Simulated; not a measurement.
**LuHg: stress in a strained cell**

LuHg is deformed so: zz strain of +2 %. What stress and forces result, by LAPW, PAW and all-electron datasets made for the crystal?

Method: DFT LDA, scalar-relativistic.

## (1) The system as given

It takes space group Pm-3m (No. 221, cubic). The conventional cell has a = 3.607 Å, b = 3.607 Å, c = 3.607 Å, α = 90.00°, β = 90.00°, γ = 90.00°. Around Lu (site symmetry m-3m) lie 8 Hg at 3.12 Å. Hg (site symmetry m-3m) has 8 Lu at 3.12 Å as nearest neighbours.

Structure file:

```
Lu Hg
1.0
     3.60700    0.00000    0.00000
     0.00000    3.60700    0.00000
     0.00000    0.00000    3.60700
Lu Hg
1 1
Direct
  0.50000 0.50000 0.50000
  0.00000 0.00000 0.00000
```

Atoms are numbered in the order of the input: Lu1, Hg2.

## (2) The deformed structure

Space group Pm-3m before, P4/mmm after.

## (3) Full-potential LAPW

The input, input.yaml:

```yaml
crystal:
  lattice:
    - [3.607, 0.0, 0.0]
    - [0.0, 3.607, 0.0]
    - [0.0, 0.0, 3.67914]
  atoms:
    - { symbol: Lu, position: [0.5, 0.5, 0.5] }
    - { symbol: Hg, position: [0.0, 0.0, 0.0] }
kpoints:
  mp_grid: { grid: [10, 10, 10] }
  band_path:
    path:
      - [0.0, 0.0, 0.0]
      - [0.0, 0.5, 0.0]
      - [0.5, 0.5, 0.0]
      - [0.0, 0.0, 0.0]
      - [0.0, 0.0, 0.5]
      - [0.0, 0.5, 0.5]
      - [0.5, 0.5, 0.5]
      - [0.0, 0.0, 0.5]
      - [0.0, 0.5, 0.0]
    npoints: 5
scf:
  occupations: { method: fermi_dirac, width: 0.05 }
hamiltonian:
  xc: lda
  pseudopotentials: { kind: all_electron, lapw: { basis_error: 0.00025 } }
output:
  forces: true
  stress: true
  eigenvalues: true
```

Started as:

```sh
$ dft run input.yaml --threads 1 --pin off --max-ram 3072MiB --backend cpu --events-out ev --progress --plain --runs-dir out
```

What it wrote:

```text
LAPW: plane waves up to 7.984 Å⁻¹, error target 2.5e-4 eV per atom; small_component_spin mean_spin; Lu in spheres of 1.596 Å, 35 of its electrons in bands, Dirac shells []; Hg in spheres of 1.548 Å, 34 of its electrons in bands, Dirac shells []
Engine: dft
Pseudopotentials: kind: all_electron
Pseudopotential: Lu, LAPW, valence charge 35, Koelling and Harmon's equation, gaussian nucleus
Pseudopotential: Hg, LAPW, valence charge 34, Koelling and Harmon's equation, gaussian nucleus
Functional definition: SPW92
  exchange = slater_x
  correlation = pw_c
Crystal: 2 atoms, lattice volume = 47.867 Å³
Basis set: ecut = 242.84512150931306 eV, 437 PW (Γ), exchange–correlation at level 2
Bands: 42, of which v1, the nominal top of the filled ones, is band 35 counted from 1 (34 counted from 0)
Symmetry: 16 space group operations
Space group: P4/mmm (ITA 123), of the structure as read, at distance tolerance 3.6e-5 Å
k-points: 126 of 1000
Non-local potential: Lu, projectors of the file, none
Non-local potential: Hg, projectors of the file, none
Initial density: superposition of atomic densities (chi_scale 0.1, normalization cell, long waves kept (reshape's long-wave potential 0.00 eV rms))
Initial wavefunctions: plane waves of lowest kinetic energy (no species holds an atomic orbital)
Functional: x = slater, c = lda
iter 1 solved again at ethr=1.32e-4 eV; its pass at ethr=1.00e-1 eV (dr2=9.10e-2 eV) is discarded
SCF iter   1: F=—  HF=-929544.251457 eV  |F-HF|=—  |Δ(HF+E_count)|=         —  Δρ=1.59e-2  dr2=9.13e-2  ethr=1.32e-4  ⟨swp⟩=2.9  Hψ=33464  notcnv=0
preconditioner: auto → Kerker (q_TF=auto, 2.900 Å⁻¹)  [metal: Δε(μ)=0.019 eV  Ē_g=13.707 eV  σ=0.050 eV  W_gap=0.10  n_scr=18 (ndim 8)  ℏωp=31.8 eV  f_vac=0.000  D(μ)=1.31/eV (n_scr^D=6)]
SCF iter   2: F=—  HF=-929543.967939 eV  |F-HF|=—  |Δ(HF+E_count)|=   2.84e-1  Δρ=9.48e-3  dr2=8.54e-2  ethr=1.32e-4  ⟨swp⟩=3.0  Hψ=17108  notcnv=0
SCF iter   3: F=—  HF=-929543.902636 eV  |F-HF|=—  |Δ(HF+E_count)|=   6.53e-2  Δρ=7.53e-3  dr2=4.49e-2  ethr=1.24e-4  ⟨swp⟩=2.0  Hψ=15701  notcnv=0
SCF iter   4: F=—  HF=-929543.897797 eV  |F-HF|=—  |Δ(HF+E_count)|=         —  Δρ=3.83e-3  dr2=1.33e-2  ethr=6.51e-5  ⟨swp⟩=2.0  Hψ=15340  notcnv=0
the basis was enlarged: its passes take 232.8 KiB over the memory plan, 1 of 1 planned eigensolver slots
SCF iter   5: F=—  HF=-929543.891855 eV  |F-HF|=—  |Δ(HF+E_count)|=   5.94e-3  Δρ=3.11e-3  dr2=1.03e-2  ethr=1.93e-5  ⟨swp⟩=2.0  Hψ=15625  notcnv=0
SCF iter   6: F=—  HF=-929543.890494 eV  |F-HF|=—  |Δ(HF+E_count)|=   1.36e-3  Δρ=1.34e-3  dr2=2.03e-3  ethr=1.50e-5  ⟨swp⟩=2.0  Hψ=15002  notcnv=0
iter 7 solved again at ethr=1.79e-7 eV; its pass at ethr=2.94e-6 eV (dr2=1.23e-4 eV) is discarded
SCF iter   7: F=—  HF=-929543.890049 eV  |F-HF|=—  |Δ(HF+E_count)|=   4.45e-4  Δρ=4.47e-4  dr2=1.23e-4  ethr=1.79e-7  ⟨swp⟩=2.0  Hψ=26470  notcnv=0
SCF iter   8: F=—  HF=-929543.890058 eV  |F-HF|=—  |Δ(HF+E_count)|=   8.89e-6  Δρ=1.84e-4  dr2=2.40e-5  ethr=1.79e-7  ⟨swp⟩=2.0  Hψ=15629  notcnv=0
SCF iter   9: F=—  HF=-929543.890058 eV  |F-HF|=—  |Δ(HF+E_count)|=   6.86e-7  Δρ=5.07e-5  dr2=2.12e-6  ethr=3.47e-8  ⟨swp⟩=2.0  Hψ=15629  notcnv=0
SCF iter  10: F=—  HF=-929543.890058 eV  |F-HF|=—  |Δ(HF+E_count)|=   7.17e-7  Δρ=2.44e-5  dr2=3.85e-7  ethr=3.07e-9  ⟨swp⟩=2.0  Hψ=15629  notcnv=0
SCF iter  11: F=-929543.890057 eV  HF=-929543.890058 eV  |F-HF|=8.46e-8  |Δ(HF+E_count)|=   3.14e-9  Δρ=1.06e-5  dr2=8.61e-8  ethr=5.58e-10  ⟨swp⟩=2.0  Hψ=15629  notcnv=0
SCF 1 converged in 11 iterations: F = -929543.890057 eV  dr2 = 8.61e-8
NSCF: frozen V_eff on 41 k-points
SCF converged after 11 iterations
Free energy (F): -929543.890057 eV
Harris-Foulkes:  -929543.890058 eV  (|F-HF|=8.46e-8)
Internal energy: -929543.878636 eV  (E = F + TS)
E sigma→0 (E₀):  -929543.884347 eV
Entropy (-TS):   -0.011422 eV (-5.711 meV/atom)
Fermi energy:    18.439156 eV
--- Per-component energies (eV) ---
  E_band       = -2978.433832
  E_kinetic    = 1049352.988877
  E_xc         = -17810.115823
  E_electrostatic = -1961086.751690  (all electrons and nuclei)
  E_smearing   = -0.011422  (= −TS)
  E_closure    = 0.000000  (closes the sum)
  E_atoms      = -929536.719700  (free atoms, spherical and without spin; not in F)
  Σ components = -929543.890057   (vs F -929543.890057, Δ=0.00e0)
  Basis errors (estimates in eV, not in F): energy 6.3e-5 per atom: plane waves 5.4e-5 (2.8e-5 summed), levels above the bands 2.6e-83, relativity 3.1e-9, radial functions 9.2e-6, core shells 3.3e-7; eigenvalues (radial functions only) 5.2e-7; not estimated: angular momenta, meshes, grids; target (lapw.basis_error) 2.5e-4; muffin-tin radii Lu 1.596 Å, Hg 1.548 Å
--- Forces (eV/Å), atoms counted from 1 ---
  atom   1  Lu     0.00000000    -0.00000000     0.00000000
  atom   2  Hg    -0.00000000    -0.00000000     0.00000000
  max |Σ_I F_I| component: 8.87e-31 eV/Å
--- Stress (GPa, compression-positive) ---
       -5.209961       0.000000       0.000000
        0.000000      -5.209961       0.000000
        0.000000       0.000000      -6.072168
  P = ⅓ Tr σ = -5.4974 GPa (-54.974 kbar)
--- Band table (eV; the first three rows and the last of 126) ---
  k-point 0: bands = ["-168.8586", "-168.8571", "-168.8519", "-168.8512", "-168.8512", "-97.2631", "-75.3512", "-75.3393", "-75.3390", "-75.3390", "-75.3296", "-75.3293", "-75.3293", "-45.5378", "-45.5348", "-45.5348", "-38.4634", "-9.0717", "-9.0564", "-9.0564", "9.7113", "10.5166", "10.5301", "11.1534", "11.1534", "11.1875", "12.7295", "12.7320", "12.7320", "12.7340", "12.7368", "12.7368", "12.7534", "18.8269", "18.8779", "22.5668", "22.6664", "22.6664", "22.7512", "23.0006", "23.0006", "25.2424"]
  k-point 1: bands = ["-168.8586", "-168.8571", "-168.8519", "-168.8512", "-168.8512", "-97.2631", "-75.3512", "-75.3393", "-75.3390", "-75.3390", "-75.3296", "-75.3293", "-75.3293", "-45.5381", "-45.5348", "-45.5348", "-38.4630", "-9.0865", "-9.0555", "-9.0555", "9.8561", "10.5293", "10.5822", "11.1395", "11.1395", "11.1896", "12.7309", "12.7323", "12.7345", "12.7345", "12.7407", "12.7407", "12.7581", "18.7233", "18.7964", "21.7665", "21.7665", "21.8841", "22.7215", "24.0454", "24.0454", "26.1769"]
  k-point 2: bands = ["-168.8586", "-168.8571", "-168.8519", "-168.8512", "-168.8512", "-97.2631", "-75.3512", "-75.3393", "-75.3390", "-75.3390", "-75.3296", "-75.3293", "-75.3293", "-45.5388", "-45.5347", "-45.5347", "-38.4619", "-9.1252", "-9.0530", "-9.0530", "10.2478", "10.5628", "10.7584", "11.1037", "11.1037", "11.1952", "12.7234", "12.7401", "12.7401", "12.7401", "12.7516", "12.7516", "12.7706", "17.9314", "18.7152", "20.8990", "20.8990", "21.4478", "22.6444", "25.3558", "25.3558", "27.5035"]
  k-point 125: bands = ["-168.8586", "-168.8571", "-168.8519", "-168.8512", "-168.8512", "-97.2630", "-75.3512", "-75.3393", "-75.3390", "-75.3390", "-75.3296", "-75.3294", "-75.3294", "-45.5400", "-45.5379", "-45.5379", "-38.4487", "-9.2005", "-9.2005", "-9.1812", "10.7416", "10.7599", "10.7599", "11.5972", "11.6365", "12.6684", "12.7261", "12.7261", "12.7305", "12.7573", "12.7573", "12.7583", "16.3953", "16.4278", "16.4278", "16.6974", "23.6206", "23.6206", "23.6591", "23.7047", "23.9623", "24.1486"]
```

Wall time 90 s (1 thread of Arm Neoverse V1, shared host); peak memory 0.74 GiB.

Result: pressure -5.50 GPa; no gap.

## (4) Frozen-core PAW

The input, input.yaml:

```yaml
crystal:
  lattice:
    - [3.607, 0.0, 0.0]
    - [0.0, 3.607, 0.0]
    - [0.0, 0.0, 3.67914]
  atoms:
    - { symbol: Lu, position: [0.5, 0.5, 0.5] }
    - { symbol: Hg, position: [0.0, 0.0, 0.0] }
kpoints:
  mp_grid: { grid: [10, 10, 10] }
scf:
  occupations: { method: fermi_dirac, width: 0.05 }
hamiltonian:
  xc: lda
  pseudopotentials: { kind: paw }
output:
  forces: true
  stress: true
  eigenvalues: true
  efg: { contact_densities: true }
```

Started as:

```sh
$ dft run input.yaml --threads 1 --pin off --max-ram 3072MiB --backend cpu --events-out ev --progress --plain --runs-dir out
```

What it wrote:

```text
Lu, Hg: output.efg is read without spin–orbit coupling, which moves field gradients at and beside such atoms by some per cent and up to a factor of two; PAW files take it under magnetization.noncollinear and magnetization.spin_orbit
Engine: dft
Pseudopotentials: kind: paw
Pseudopotential: Lu, paw, valence charge 25, recommended cutoff 420 eV (normal)
Pseudopotential: Hg, paw, valence charge 20, recommended cutoff 420 eV (normal)
Functional definition: SPW92
  exchange = slater_x
  correlation = pw_c
Crystal: 2 atoms, lattice volume = 47.867 Å³
Basis set: ecut = 420 eV, 933 PW (Γ)
Bands: 27, of which v1, the nominal top of the filled ones, is band 23 counted from 1 (22 counted from 0)
Symmetry: 16 space group operations
Space group: P4/mmm (ITA 123), of the structure as read, at distance tolerance 3.6e-5 Å
k-points: 126 of 1000
Non-local potential: Lu, projectors of the file, l = 0: 3, l = 1: 2, l = 2: 2, l = 3: 3
Non-local potential: Hg, projectors of the file, l = 0: 3, l = 1: 2, l = 2: 2, l = 3: 1
PAW form: soft (Blöchl's): semilocal exchange-correlation on the pseudo side does not see the compensation charge
PAW frozen core: Lu, regenerated for the run's functional, and the local potential with it (the file was generated under x = pbe(κ = 0.804, μ = 0.2195149727645171), c = pbe(β = 0.06672455060314922))
PAW frozen core: Hg, regenerated for the run's functional, and the local potential with it (the file was generated under x = pbe(κ = 0.804, μ = 0.2195149727645171), c = pbe(β = 0.06672455060314922))
PAW one-centre angular grid: Lu, 590 points (default); XC on 64 Gauss nodes
PAW one-centre angular grid: Hg, 590 points (default); XC on 64 Gauss nodes
Initial density: superposition of atomic densities (neutral atoms: chi_scale 0, normalization atom), corrected by the library's trained network
Initial wavefunctions: pseudopotential atomic-orbital guess
Functional: x = slater, c = lda
SCF iter   1: F=—  HF=-28016.498914 eV  |F-HF|=—  |Δ(HF+E_count)|=         —  Δρ=4.11e-3  dr2=3.37e-3  ethr=1.77e-3  ⟨swp⟩=5.4  Hψ=17169  notcnv=0
preconditioner: auto → Kerker (q_TF=auto, 2.700 Å⁻¹)  [metal: Δε(μ)=0.050 eV  Ē_g=12.157 eV  σ=0.050 eV  W_gap=0.23  n_scr=18 (ndim 8)  ℏωp=31.8 eV  f_vac=0.000  D(μ)=1.36/eV (n_scr^D=6)]
SCF iter   2: F=—  HF=-28016.497217 eV  |F-HF|=—  |Δ(HF+E_count)|=   1.70e-3  Δρ=2.18e-3  dr2=9.13e-4  ethr=7.49e-6  ⟨swp⟩=2.7  Hψ=8860  notcnv=0
SCF iter   3: F=—  HF=-28016.497133 eV  |F-HF|=—  |Δ(HF+E_count)|=   8.42e-5  Δρ=1.13e-3  dr2=1.76e-4  ethr=2.03e-6  ⟨swp⟩=2.2  Hψ=6165  notcnv=0
SCF iter   4: F=—  HF=-28016.497083 eV  |F-HF|=—  |Δ(HF+E_count)|=   5.00e-5  Δρ=3.37e-4  dr2=3.11e-5  ethr=3.91e-7  ⟨swp⟩=2.6  Hψ=6709  notcnv=0
SCF iter   5: F=—  HF=-28016.497085 eV  |F-HF|=—  |Δ(HF+E_count)|=   1.91e-6  Δρ=8.21e-5  dr2=3.05e-6  ethr=6.92e-8  ⟨swp⟩=2.2  Hψ=5928  notcnv=0
SCF iter   6: F=—  HF=-28016.497085 eV  |F-HF|=—  |Δ(HF+E_count)|=   1.34e-7  Δρ=1.87e-5  dr2=1.51e-7  ethr=6.77e-9  ⟨swp⟩=2.4  Hψ=6188  notcnv=0
SCF iter   7: F=—  HF=-28016.497085 eV  |F-HF|=—  |Δ(HF+E_count)|=   9.46e-8  Δρ=7.70e-6  dr2=4.23e-8  ethr=2.22e-10  ⟨swp⟩=8.3  Hψ=20709  notcnv=0
SCF iter   8: F=-28016.497085 eV  HF=-28016.497085 eV  |F-HF|=3.33e-9  |Δ(HF+E_count)|=   1.34e-8  Δρ=3.22e-6  dr2=3.41e-9  ethr=9.41e-11  ⟨swp⟩=5.9  Hψ=15299  notcnv=0
SCF 1 converged in 8 iterations: F = -28016.497085 eV  dr2 = 3.41e-9
SCF converged after 8 iterations
Free energy (F): -28016.497085 eV
Harris-Foulkes:  -28016.497085 eV  (|F-HF|=3.33e-9)
Internal energy: -28016.485653 eV  (E = F + TS)
E sigma→0 (E₀):  -28016.491369 eV
Entropy (-TS):   -0.011432 eV (-5.716 meV/atom)
Fermi energy:    16.116195 eV
--- Per-component energies (eV) ---
  E_band       = -339.825535
  E_kinetic    = 1021.867111
  E_local      = -8841.179002  (includes V_loc(G=0)·N_el)
  E_nonlocal   = 665.084411
  E_hartree    = 3717.496066
  E_xc         = -436.222650
  E_vxc        = -521.026791  (∫ρ·V_xc dr)
  E_paw        = -16789.466601  (= ΣΔE_a)
  E_vpaw       = -99.565603  (= ΣTr[D̂ρ^β])
  E_aug_tail   = 0.000866  (compensation charges beyond the density's cutoff)
  E_ewald      = -7356.960582
  E_core_change = 2.894728  (= ΣΔE_core)
  E_smearing   = -0.011432  (= −TS)
  E_closure    = -0.000000  (closes the sum)
  Σ components = -28016.497085   (vs F -28016.497085, Δ=0.00e0)
--- Forces (eV/Å), atoms counted from 1 ---
  atom   1  Lu     0.00000000     0.00000000     0.00000000
  atom   2  Hg    -0.00000000     0.00000000     0.00000000
  max |Σ_I F_I| component: 3.94e-31 eV/Å
--- Stress (GPa, compression-positive) ---
       -5.210573       0.000000       0.000000
        0.000000      -5.210573       0.000000
        0.000000       0.000000      -6.072389
  P = ⅓ Tr σ = -5.4978 GPa (-54.978 kbar)
--- PAW observables at the nuclei: V_zz in 10²¹ V/m², potentials from the cell's mean, atoms counted from 1 ---
  atom   1  Lu V_zz =    +0.077708   η = 0.0000   by run symmetry: allowed
            electrostatic potential = -13872.458453 V   contact ρ = 6938633.561931 e/Å³
  atom   2  Hg V_zz =    -0.626883   η = 0.0000   by run symmetry: allowed
            electrostatic potential = -16795.877113 V   contact ρ = 14075660.944450 e/Å³
--- Band table (eV; the first three rows and the last of 126) ---
  k-point 0: bands = ["-99.6192", "-47.8765", "-47.8732", "-47.8732", "-40.7914", "-11.3970", "-11.3817", "-11.3817", "7.3895", "8.1947", "8.2081", "8.8298", "8.8298", "8.8640", "10.4113", "10.4139", "10.4139", "10.4158", "10.4186", "10.4186", "10.4354", "16.5031", "16.5540", "20.2448", "20.3420", "20.3420", "20.4268"]
  k-point 1: bands = ["-99.6192", "-47.8768", "-47.8732", "-47.8732", "-40.7910", "-11.4118", "-11.3808", "-11.3808", "7.5342", "8.2074", "8.2602", "8.8159", "8.8159", "8.8661", "10.4127", "10.4141", "10.4163", "10.4163", "10.4225", "10.4225", "10.4401", "16.3997", "16.4727", "19.4432", "19.4432", "19.5619", "20.3972"]
  k-point 2: bands = ["-99.6192", "-47.8775", "-47.8732", "-47.8732", "-40.7899", "-11.4505", "-11.3783", "-11.3783", "7.9260", "8.2410", "8.4363", "8.7802", "8.7802", "8.8718", "10.4052", "10.4219", "10.4219", "10.4219", "10.4334", "10.4334", "10.4525", "15.6085", "16.3917", "18.5759", "18.5759", "19.1250", "20.3204"]
  k-point 125: bands = ["-99.6191", "-47.8787", "-47.8764", "-47.8764", "-40.7767", "-11.5257", "-11.5257", "-11.5064", "8.4185", "8.4366", "8.4366", "9.2744", "9.3138", "10.3504", "10.4079", "10.4079", "10.4123", "10.4391", "10.4391", "10.4402", "14.0729", "14.1054", "14.1054", "14.3765", "21.2971", "21.2971", "21.3356"]
```

Run time: 16 s. Hardware: 1 thread of Arm Neoverse V1, shared host; peak memory 0.48 GiB.

Read from it: pressure -5.50 GPa; no gap; Vzz Lu1 0.08 (η = 0.00), Hg2 -0.63 (η = 0.00) (10²¹ V/m²).

(Part 1 of 2 ends here.)
